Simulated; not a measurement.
# GaCN (singlet): PBE, r2SCAN, PBE0, B3LYP, wB97M-V, B2PLYP, RPA-PBE over vertical spin and charge gaps, cc-pVTZ

How well do these functionals follow the top wave-function level for GaCN (singlet) over vertical spin and charge gaps?

Method: cc-pVTZ, all electrons in the functionals, frozen cores in the correlation of double hybrids and RPA; program: unnamed code, Gaussian basis.

The runs, in order: PBE, r2SCAN, PBE0, B3LYP, wB97M-V, B2PLYP, RPA-PBE, at charge 0, singlet; charge 0, triplet; charge 1, doublet.

5 further runs of the same task are left out: 2 for a known fault of the program, 3 set aside as unsound or not needed. Runs told in other sessions of the task aren't counted.

## Step 1: What is computed

The geometry is a PBE0/def2-TZVP stationary point (not a proven minimum). No spin-orbit coupling is included. The filled d shell of Ga may be among the frozen orbitals whatever the setting's name suggests.

3 atoms, charge 0, spin multiplicity 1.

Atoms are counted from 1 here; the program's logs count them from 0.

Bond lengths: Ga1–C2 2.079 Å, C2–N3 1.157 Å. Angles: Ga1–C2–N3 180.0°.

No dispersion term is added; wB97M-V holds VV10 nonlocal correlation. B3LYP takes the VWN-RPA correlation.

The geometry shown and the zero of energy belong to the point charge 0, singlet. The yardstick, RCCSD(T), and other wave-function levels (R restricted, U unrestricted, valence and pair active spaces) come from earlier runs.

## Step 2: PBE, charge 0, singlet

The input, in.yaml:

```yaml
crystal:
  periodic: [false, false, false]
  atoms:
    - {symbol: Ga, position_ang: [0.000000, 0.000000, 1.771733]}
    - {symbol: C, position_ang: [0.000000, 0.000000, -0.307167]}
    - {symbol: N, position_ang: [0.000000, 0.000000, -1.464567]}
basis:
  gaussian: {orbitals: cc-pVTZ}
hamiltonian: {xc: {name: PBE}}
output: {orbitals: {seedname: orbitals}}
```

On the command line:

```console
dft run in.yaml --threads 1 --pin off --events-out ev --progress --plain --max-ram 4096MiB --backend cpu
```

Standard output:

```text
Functional definition: PBE
  name "PBE"
  cite "Perdew, Burke & Ernzerhof, Phys. Rev. Lett. 77, 3865 (1996) doi:10.1103/PhysRevLett.77.3865"
  parent pbe
  parameter kappa = 0.804
  parameter beta = 0.06672455060314922
  exchange = pbe_x(kappa = kappa, mu = beta*pi^2/3)
  correlation = pbe_c(beta = beta)
702 factors; their error is unknown
mean field evaluation 1: about -54888.4370 eV, gradient 5.5e1 eV
mean field evaluation 2: about -54744.8150 eV, gradient 1.7e2 eV
mean field evaluation 4: about -54892.1694 eV, gradient 3.8e1 eV
mean field evaluation 8: about -54895.1168 eV, gradient 5.8e-2 eV
mean field -54895.10334047 eV, -2017.3578385248 hartree, gradient 2.2e-5 eV, S^2 0.000000; 0 other end points of the search recorded, 0 dependent functions left out
reference -54895.10336927 eV, -2017.3578395833 hartree; 22, 22 occupied and 81, 81 virtual orbitals, 702 factors
Total energy: -54895.10336927 eV, -2017.3578395833 hartree
```

Run time: 1 s. Hardware: 1 thread of AMD EPYC 7R13, shared host.

## Step 3: PBE, charge 0, triplet

Changes to in.yaml since step 2:

```diff
@@ -8,2 +8,3 @@
   gaussian: {orbitals: cc-pVTZ}
+magnetization: {spin_polarized: true, initial_magnetization: 2}
 hamiltonian: {xc: {name: PBE}}
```

On the command line:

```console
dft run in.yaml --threads 2 --pin off --events-out ev --progress --plain --max-ram 24576MiB --backend cuda --devices 0, --max-vram 18GiB
```

Standard output:

```text
Functional definition: PBE
  name "PBE"
  cite "Perdew, Burke & Ernzerhof, Phys. Rev. Lett. 77, 3865 (1996) doi:10.1103/PhysRevLett.77.3865"
  parent pbe
  parameter kappa = 0.804
  parameter beta = 0.06672455060314922
  exchange = pbe_x(kappa = kappa, mu = beta*pi^2/3)
  correlation = pbe_c(beta = beta)
702 factors; their error is unknown
mean field evaluation 1: about -54873.4954 eV, gradient 5.6e1 eV
mean field evaluation 2: about -54568.4621 eV, gradient 1.5e2 eV
mean field evaluation 4: about -54864.1935 eV, gradient 6.7e1 eV
mean field evaluation 8: about -54892.2619 eV, gradient 2.6e-1 eV
mean field evaluation 16: about -54892.2488 eV, gradient 1.3e-3 eV
mean field evaluation 32: about -54892.2488 eV, gradient 6.3e-5 eV
mean field evaluation 64: about -54890.8397 eV, gradient 3.9e0 eV
mean field -54892.24875721 eV, -2017.2529345250 hartree, gradient 1.4e-5 eV, S^2 2.002307; 8 other end points of the search recorded, 0 dependent functions left out
reference -54892.24878972 eV, -2017.2529357195 hartree; 23, 21 occupied and 80, 82 virtual orbitals, 702 factors
Total energy: -54892.24878972 eV, -2017.2529357195 hartree
```

It took 11 s on 1 × H100 (card shared with other runs) with 2 threads of AMD EPYC 7R13, shared host; peak host memory 0.77 GiB.

From the report: ⟨S²⟩ of the determinant 2.002 (pure triplet: 2.00).

From charge 0, singlet: +65.8 kcal/mol.

## Step 4: PBE, charge 1, doublet

Changes to in.yaml since step 3:

```diff
@@ -8,3 +8,4 @@
   gaussian: {orbitals: cc-pVTZ}
-magnetization: {spin_polarized: true, initial_magnetization: 2}
+total_charge: 1
+magnetization: {spin_polarized: true, initial_magnetization: 1}
 hamiltonian: {xc: {name: PBE}}
```

Launched as before.

Standard output:

```text
Functional definition: PBE
  name "PBE"
  cite "Perdew, Burke & Ernzerhof, Phys. Rev. Lett. 77, 3865 (1996) doi:10.1103/PhysRevLett.77.3865"
  parent pbe
  parameter kappa = 0.804
  parameter beta = 0.06672455060314922
  exchange = pbe_x(kappa = kappa, mu = beta*pi^2/3)
  correlation = pbe_c(beta = beta)
702 factors; their error is unknown
mean field evaluation 1: about -54837.9418 eV, gradient 8.3e1 eV
mean field evaluation 2: about -54376.2154 eV, gradient 1.9e2 eV
mean field evaluation 4: about -54873.6935 eV, gradient 5.2e1 eV
mean field evaluation 8: about -54885.3123 eV, gradient 4.9e-1 eV
mean field evaluation 16: about -54885.3005 eV, gradient 1.1e-3 eV
mean field evaluation 32: about -54881.5071 eV, gradient 1.4e1 eV
mean field -54885.30048062 eV, -2016.9975900699 hartree, gradient 1.6e-5 eV, S^2 0.753075; 6 other end points of the search recorded, 0 dependent functions left out
reference -54885.30051645 eV, -2016.9975913867 hartree; 22, 21 occupied and 81, 82 virtual orbitals, 702 factors
Total energy: -54885.30051645 eV, -2016.9975913867 hartree
```

It took 11 s on 1 × H100 (card shared with other runs) with 2 threads of AMD EPYC 7R13, shared host; peak host memory 0.77 GiB.

From the report: ⟨S²⟩ of the determinant 0.753 (pure doublet: 0.75).

From charge 0, singlet: +226.1 kcal/mol.

## Step 5: r2SCAN, charge 0, singlet

Changes to in.yaml since step 4:

```diff
@@ -8,5 +8,3 @@
   gaussian: {orbitals: cc-pVTZ}
-total_charge: 1
-magnetization: {spin_polarized: true, initial_magnetization: 1}
-hamiltonian: {xc: {name: PBE}}
-output: {orbitals: {seedname: orbitals}}
+hamiltonian: {xc: {name: r2SCAN}}
+output: {forces: true}
```

On the command line:

```console
dft run in.yaml --threads 1 --pin off --events-out ev --progress --plain --max-ram 4096MiB --backend cpu
```

Standard output, shortened:

```text
Functional definition: r2SCAN
  name "r2SCAN"
  cite "Furness, Kaplan, Ning, Perdew & Sun, J. Phys. Chem. Lett. 11, 8208 (2020) doi:10.1021/acs.jpclett.0c02405"
  cite "Furness, Kaplan, Ning, Perdew & Sun, J. Phys. Chem. Lett. 11, 9248 (2020) doi:10.1021/acs.jpclett.0c03077"
  parent r2scan
[...]
702 factors; their error is unknown
[...]
mean field -54904.10909867 eV, -2017.6887940344 hartree, gradient 9.8e-6 eV, S^2 0.000000; 0 other end points of the search recorded, 0 dependent functions left out
[...]
reference -54904.10910768 eV, -2017.6887943654 hartree; 22, 22 occupied and 81, 81 virtual orbitals, 702 factors
Total energy: -54904.10910768 eV, -2017.6887943654 hartree
Atom 0 at     0.000000     0.000000     1.771733 Å, force     0.000000    -0.000000    -0.128555 eV/Å
Atom 1 at     0.000000     0.000000    -0.307167 Å, force    -0.000000     0.000000     0.717298 eV/Å
Atom 2 at     0.000000     0.000000    -1.464567 Å, force     0.000000    -0.000000    -0.588743 eV/Å
Dipole moment:    -0.000000    -0.000000     0.822643 e Å
```

It took 2.7 s on 1 thread of AMD EPYC 7R13, shared host.

## Step 6: r2SCAN, charge 0, triplet

Changes to in.yaml since step 5:

```diff
@@ -8,2 +8,3 @@
   gaussian: {orbitals: cc-pVTZ}
+magnetization: {spin_polarized: true, initial_magnetization: 2}
 hamiltonian: {xc: {name: r2SCAN}}
```

On the command line:

```console
dft run in.yaml --threads 2 --pin off --events-out ev --progress --plain --max-ram 24576MiB --backend cuda --devices 0, --max-vram 18GiB
```

Standard output, shortened:

```text
Functional definition: r2SCAN
  name "r2SCAN"
  cite "Furness, Kaplan, Ning, Perdew & Sun, J. Phys. Chem. Lett. 11, 8208 (2020) doi:10.1021/acs.jpclett.0c02405"
  cite "Furness, Kaplan, Ning, Perdew & Sun, J. Phys. Chem. Lett. 11, 9248 (2020) doi:10.1021/acs.jpclett.0c03077"
  parent r2scan
[...]
702 factors; their error is unknown
[...]
mean field -54901.40594172 eV, -2017.5894548485 hartree, gradient 4.3e-5 eV, S^2 2.004977; 1 other end points of the search recorded, 0 dependent functions left out
[...]
reference -54901.40595435 eV, -2017.5894553129 hartree; 23, 21 occupied and 80, 82 virtual orbitals, 702 factors
Total energy: -54901.40595435 eV, -2017.5894553129 hartree
Atom 0 at     0.000000     0.000000     1.771733 Å, force    -0.000000    -0.000000    -1.779184 eV/Å
Atom 1 at     0.000000     0.000000    -0.307167 Å, force    -0.000000     0.000000     2.584456 eV/Å
Atom 2 at     0.000000     0.000000    -1.464567 Å, force    -0.000000    -0.000000    -0.805272 eV/Å
Dipole moment:    -0.000000     0.000000     0.894878 e Å
```

It took 9.5 s on 1 × H100 (card shared with other runs) with 2 threads of AMD EPYC 7R13, shared host; peak host memory 0.79 GiB.

From the report: ⟨S²⟩ of the determinant 2.005 (pure triplet: 2.00).

From charge 0, singlet: +62.3 kcal/mol.

## Step 7: r2SCAN, charge 1, doublet

Changes to in.yaml since step 6:

```diff
@@ -8,4 +8,4 @@
   gaussian: {orbitals: cc-pVTZ}
-magnetization: {spin_polarized: true, initial_magnetization: 2}
+total_charge: 1
+magnetization: {spin_polarized: true, initial_magnetization: 1}
 hamiltonian: {xc: {name: r2SCAN}}
-output: {forces: true}
```

The command is unchanged.

Standard output, shortened:

```text
Functional definition: r2SCAN
  name "r2SCAN"
  cite "Furness, Kaplan, Ning, Perdew & Sun, J. Phys. Chem. Lett. 11, 8208 (2020) doi:10.1021/acs.jpclett.0c02405"
  cite "Furness, Kaplan, Ning, Perdew & Sun, J. Phys. Chem. Lett. 11, 9248 (2020) doi:10.1021/acs.jpclett.0c03077"
  parent r2scan
[...]
702 factors; their error is unknown
[...]
mean field -54894.21434334 eV, -2017.3251684827 hartree, gradient 3.0e-5 eV, S^2 0.759352; 2 other end points of the search recorded, 0 dependent functions left out
reference -54894.21435614 eV, -2017.3251689531 hartree; 22, 21 occupied and 81, 82 virtual orbitals, 702 factors
Total energy: -54894.21435614 eV, -2017.3251689531 hartree
```

It took 9.5 s on 1 × H100 (card shared with other runs) with 2 threads of AMD EPYC 7R13, shared host; peak host memory 0.79 GiB.

From the report: ⟨S²⟩ of the determinant 0.759 (pure doublet: 0.75).

From charge 0, singlet: +228.2 kcal/mol.

## Step 8: PBE0, charge 0, singlet

Changes to in.yaml since step 7:

```diff
@@ -8,4 +8,3 @@
   gaussian: {orbitals: cc-pVTZ}
-total_charge: 1
-magnetization: {spin_polarized: true, initial_magnetization: 1}
-hamiltonian: {xc: {name: r2SCAN}}
+hamiltonian: {xc: {name: PBE0}}
+output: {forces: true, orbitals: {seedname: orbitals}}
```

On the command line:

```console
dft run in.yaml --threads 1 --pin off --events-out ev --progress --plain --max-ram 4096MiB --backend cpu
```

Standard output, shortened:

```text
Functional definition: PBE0
  name "PBE0"
  cite "Adamo & Barone, J. Chem. Phys. 110, 6158 (1999) doi:10.1063/1.478522"
  cite "Perdew, Burke & Ernzerhof, Phys. Rev. Lett. 77, 3865 (1996) doi:10.1103/PhysRevLett.77.3865"
  parent pbe
[...]
751 factors; their error is unknown
[...]
mean field -54896.02271083 eV, -2017.3916247623 hartree, gradient 2.6e-5 eV, S^2 0.000000; 0 other end points of the search recorded, 0 dependent functions left out
[...]
reference -54896.02273207 eV, -2017.3916255428 hartree; 22, 22 occupied and 81, 81 virtual orbitals, 751 factors
Total energy: -54896.02273207 eV, -2017.3916255428 hartree
Atom 0 at     0.000000     0.000000     1.771733 Å, force     0.000000     0.000000    -0.027324 eV/Å
Atom 1 at     0.000000     0.000000    -0.307167 Å, force    -0.000000    -0.000000     0.090950 eV/Å
Atom 2 at     0.000000     0.000000    -1.464567 Å, force     0.000000     0.000000    -0.063627 eV/Å
Dipole moment:    -0.000000     0.000000     0.845278 e Å
```

It took 1.8 s on 1 thread of AMD EPYC 7R13, shared host.

## Step 9: PBE0, charge 0, triplet

Changes to in.yaml since step 8:

```diff
@@ -8,2 +8,3 @@
   gaussian: {orbitals: cc-pVTZ}
+magnetization: {spin_polarized: true, initial_magnetization: 2}
 hamiltonian: {xc: {name: PBE0}}
```

On the command line:

```console
dft run in.yaml --threads 2 --pin off --events-out ev --progress --plain --max-ram 24576MiB --backend cuda --devices 0, --max-vram 18GiB
```

Standard output, shortened:

```text
Functional definition: PBE0
  name "PBE0"
  cite "Adamo & Barone, J. Chem. Phys. 110, 6158 (1999) doi:10.1063/1.478522"
  cite "Perdew, Burke & Ernzerhof, Phys. Rev. Lett. 77, 3865 (1996) doi:10.1103/PhysRevLett.77.3865"
  parent pbe
[...]
751 factors; their error is unknown
[...]
mean field -54893.18375589 eV, -2017.2872950925 hartree, gradient 3.8e-5 eV, S^2 2.003783; 1 other end points of the search recorded, 0 dependent functions left out
[...]
reference -54893.18378034 eV, -2017.2872959913 hartree; 23, 21 occupied and 80, 82 virtual orbitals, 751 factors
Total energy: -54893.18378034 eV, -2017.2872959913 hartree
Atom 0 at     0.000000     0.000000     1.771733 Å, force     0.000000     0.000000    -1.729697 eV/Å
Atom 1 at     0.000000     0.000000    -0.307167 Å, force    -0.000000    -0.000000     1.837463 eV/Å
Atom 2 at     0.000000     0.000000    -1.464567 Å, force     0.000000     0.000000    -0.107765 eV/Å
Dipole moment:    -0.000000    -0.000000     0.917860 e Å
```

Wall time 13 s (1 × H100 (card shared with other runs) with 2 threads of AMD EPYC 7R13, shared host); peak host memory 0.79 GiB.

From the report: ⟨S²⟩ of the determinant 2.004 (pure triplet: 2.00).

From charge 0, singlet: +65.5 kcal/mol.

## Step 10: PBE0, charge 1, doublet

Changes to in.yaml since step 9:

```diff
@@ -8,4 +8,5 @@
   gaussian: {orbitals: cc-pVTZ}
-magnetization: {spin_polarized: true, initial_magnetization: 2}
+total_charge: 1
+magnetization: {spin_polarized: true, initial_magnetization: 1}
 hamiltonian: {xc: {name: PBE0}}
-output: {forces: true, orbitals: {seedname: orbitals}}
+output: {orbitals: {seedname: orbitals}}
```

The command is unchanged.

Standard output:

```text
Functional definition: PBE0
  name "PBE0"
  cite "Adamo & Barone, J. Chem. Phys. 110, 6158 (1999) doi:10.1063/1.478522"
  cite "Perdew, Burke & Ernzerhof, Phys. Rev. Lett. 77, 3865 (1996) doi:10.1103/PhysRevLett.77.3865"
  parent pbe
  parameter a = 0.25
  parameter kappa = 0.804
  parameter beta = 0.06672455060314922
  exchange = (1 - a)*pbe_x(kappa = kappa, mu = beta*pi^2/3) + a*exact_x
  correlation = pbe_c(beta = beta)
751 factors; their error is unknown
mean field evaluation 1: about -54846.6709 eV, gradient 7.3e1 eV
mean field evaluation 2: about -54536.1475 eV, gradient 1.7e2 eV
mean field evaluation 4: about -54884.8484 eV, gradient 1.4e1 eV
mean field evaluation 8: about -54885.8574 eV, gradient 3.7e-1 eV
mean field evaluation 16: about -54886.0576 eV, gradient 2.2e-3 eV
mean field evaluation 32: about -54881.7079 eV, gradient 7.6e-3 eV
mean field -54886.05764824 eV, -2017.0254154669 hartree, gradient 8.4e-6 eV, S^2 0.758535; 2 other end points of the search recorded, 0 dependent functions left out
reference -54886.05767531 eV, -2017.0254164616 hartree; 22, 21 occupied and 81, 82 virtual orbitals, 751 factors
Total energy: -54886.05767531 eV, -2017.0254164616 hartree
```

Run time: 11 s. Hardware: 1 × H100 (card shared with other runs) with 2 threads of AMD EPYC 7R13, shared host; peak host memory 0.78 GiB.

From the report: ⟨S²⟩ of the determinant 0.759 (pure doublet: 0.75).

From charge 0, singlet: +229.8 kcal/mol.

## Step 11: B3LYP, charge 0, singlet

Changes to in.yaml since step 10:

```diff
@@ -8,5 +8,2 @@
   gaussian: {orbitals: cc-pVTZ}
-total_charge: 1
-magnetization: {spin_polarized: true, initial_magnetization: 1}
-hamiltonian: {xc: {name: PBE0}}
-output: {orbitals: {seedname: orbitals}}
+hamiltonian: {xc: {name: B3LYP}}
```

On the command line:

```console
dft run in.yaml --threads 1 --pin off --events-out ev --progress --plain --max-ram 4096MiB --backend cpu
```

Standard output, shortened:

```text
Functional definition: B3LYP
  name "B3LYP"
  cite "Stephens, Devlin, Chabalowski & Frisch, J. Phys. Chem. 98, 11623 (1994) doi:10.1021/j100096a001"
  cite "Becke, Phys. Rev. A 38, 3098 (1988) doi:10.1103/PhysRevA.38.3098"
  cite "Lee, Yang & Parr, Phys. Rev. B 37, 785 (1988) doi:10.1103/PhysRevB.37.785"
  cite "Vosko, Wilk & Nusair, Can. J. Phys. 58, 1200 (1980) doi:10.1139/p80-159"
[...]
731 factors; their error is unknown
[...]
mean field -54907.52553356 eV, -2017.8143457009 hartree, gradient 1.9e-5 eV, S^2 0.000000; 0 other end points of the search recorded, 0 dependent functions left out
reference -54907.52571931 eV, -2017.8143525270 hartree; 22, 22 occupied and 81, 81 virtual orbitals, 731 factors
Total energy: -54907.52571931 eV, -2017.8143525270 hartree
```

Run time: 1.6 s. Hardware: 1 thread of AMD EPYC 7R13, shared host.

## Step 12: B3LYP, charge 0, triplet

Changes to in.yaml since step 11:

```diff
@@ -8,2 +8,3 @@
   gaussian: {orbitals: cc-pVTZ}
+magnetization: {spin_polarized: true, initial_magnetization: 2}
 hamiltonian: {xc: {name: B3LYP}}
```

On the command line:

```console
dft run in.yaml --threads 2 --pin off --events-out ev --progress --plain --max-ram 24576MiB --backend cuda --devices 0, --max-vram 18GiB
```

Standard output, shortened:

```text
Functional definition: B3LYP
  name "B3LYP"
  cite "Stephens, Devlin, Chabalowski & Frisch, J. Phys. Chem. 98, 11623 (1994) doi:10.1021/j100096a001"
  cite "Becke, Phys. Rev. A 38, 3098 (1988) doi:10.1103/PhysRevA.38.3098"
  cite "Lee, Yang & Parr, Phys. Rev. B 37, 785 (1988) doi:10.1103/PhysRevB.37.785"
  cite "Vosko, Wilk & Nusair, Can. J. Phys. 58, 1200 (1980) doi:10.1139/p80-159"
[...]
731 factors; their error is unknown
[...]
mean field -54904.44211133 eV, -2017.7010320240 hartree, gradient 5.0e-5 eV, S^2 2.003316; 1 other end points of the search recorded, 0 dependent functions left out
reference -54904.44229808 eV, -2017.7010388869 hartree; 23, 21 occupied and 80, 82 virtual orbitals, 731 factors
Total energy: -54904.44229808 eV, -2017.7010388869 hartree
```

Wall time 9 s (1 × H100 (card shared with other runs) with 2 threads of AMD EPYC 7R13, shared host); peak host memory 0.77 GiB.

From the report: ⟨S²⟩ of the determinant 2.003 (pure triplet: 2.00).

From charge 0, singlet: +71.1 kcal/mol.

## Step 13: B3LYP, charge 1, doublet

Changes to in.yaml since step 12:

```diff
@@ -8,3 +8,4 @@
   gaussian: {orbitals: cc-pVTZ}
-magnetization: {spin_polarized: true, initial_magnetization: 2}
+total_charge: 1
+magnetization: {spin_polarized: true, initial_magnetization: 1}
 hamiltonian: {xc: {name: B3LYP}}
```

Launched as before.

Standard output, shortened:

```text
Functional definition: B3LYP
  name "B3LYP"
  cite "Stephens, Devlin, Chabalowski & Frisch, J. Phys. Chem. 98, 11623 (1994) doi:10.1021/j100096a001"
  cite "Becke, Phys. Rev. A 38, 3098 (1988) doi:10.1103/PhysRevA.38.3098"
  cite "Lee, Yang & Parr, Phys. Rev. B 37, 785 (1988) doi:10.1103/PhysRevB.37.785"
  cite "Vosko, Wilk & Nusair, Can. J. Phys. 58, 1200 (1980) doi:10.1139/p80-159"
[...]
731 factors; their error is unknown
[...]
mean field -54897.41274130 eV, -2017.4427074398 hartree, gradient 3.8e-5 eV, S^2 0.756159; 2 other end points of the search recorded, 0 dependent functions left out
reference -54897.41293744 eV, -2017.4427146481 hartree; 22, 21 occupied and 81, 82 virtual orbitals, 731 factors
Total energy: -54897.41293744 eV, -2017.4427146481 hartree
```

Wall time 11 s (1 × H100 (card shared with other runs) with 2 threads of AMD EPYC 7R13, shared host); peak host memory 0.78 GiB.

From the report: ⟨S²⟩ of the determinant 0.756 (pure doublet: 0.75).

From charge 0, singlet: +233.2 kcal/mol.

## Step 14: wB97M-V, charge 0, singlet

Changes to in.yaml since step 13:

```diff
@@ -8,4 +8,3 @@
   gaussian: {orbitals: cc-pVTZ}
-total_charge: 1
-magnetization: {spin_polarized: true, initial_magnetization: 1}
-hamiltonian: {xc: {name: B3LYP}}
+hamiltonian: {xc: {name: wB97M-V}}
+output: {forces: true, orbitals: {seedname: orbitals}}
```

On the command line:

```console
dft run in.yaml --threads 1 --pin off --events-out ev --progress --plain --max-ram 4096MiB --backend cpu
```

Standard output, shortened:

```text
Functional definition: wB97M-V
  name "wB97M-V"
  cite "Mardirossian & Head-Gordon, J. Chem. Phys. 144, 214110 (2016) doi:10.1063/1.4952647"
  cite "Becke, J. Chem. Phys. 107, 8554 (1997) doi:10.1063/1.475007"
  cite "Vydrov & Van Voorhis, J. Chem. Phys. 133, 244103 (2010) doi:10.1063/1.3521275"
  # Of w^i u^j: cxij and so on, Table III.
[...]
  gx(w, u) = 1 - cx + cx01*u + cx10*w
  gss(w, u) = css00 + css04*u^4 + css10*w + css20*w^2 + css43*w^4*u^3
  gos(w, u) = cos00 + cos10*w + (cos20 + cos21*u)*w^2 + (cos60 + cos61*u)*w^6
[...]
      + integral(e_c_pw_mod_opposite_spin*gos(b97_w_opposite, b97_u_opposite)) + vv10(b, c)
719 factors; their error is unknown
148 factors; integrals over basis functions are off by at most 3.7e-5 eV
[...]
mean field -54902.73238149 eV, -2017.6382006111 hartree, gradient 7.8e-5 eV, S^2 0.000000; 0 other end points of the search recorded, 0 dependent functions left out
[...]
reference -54902.73241664 eV, -2017.6382019029 hartree; 22, 22 occupied and 81, 81 virtual orbitals, 719 factors
Total energy: -54902.73241664 eV, -2017.6382019029 hartree
Atom 0 at     0.000000     0.000000     1.771733 Å, force    -0.000000    -0.000000    -0.026845 eV/Å
Atom 1 at     0.000000     0.000000    -0.307167 Å, force    -0.000000     0.000000    -0.172448 eV/Å
Atom 2 at     0.000000     0.000000    -1.464567 Å, force     0.000000    -0.000000     0.199293 eV/Å
Dipole moment:    -0.000000     0.000000     0.875674 e Å
```

It took 5.5 s on 1 thread of AMD EPYC 7R13, shared host; peak memory 0.25 GiB.

(Continued in part 2 of 2.)
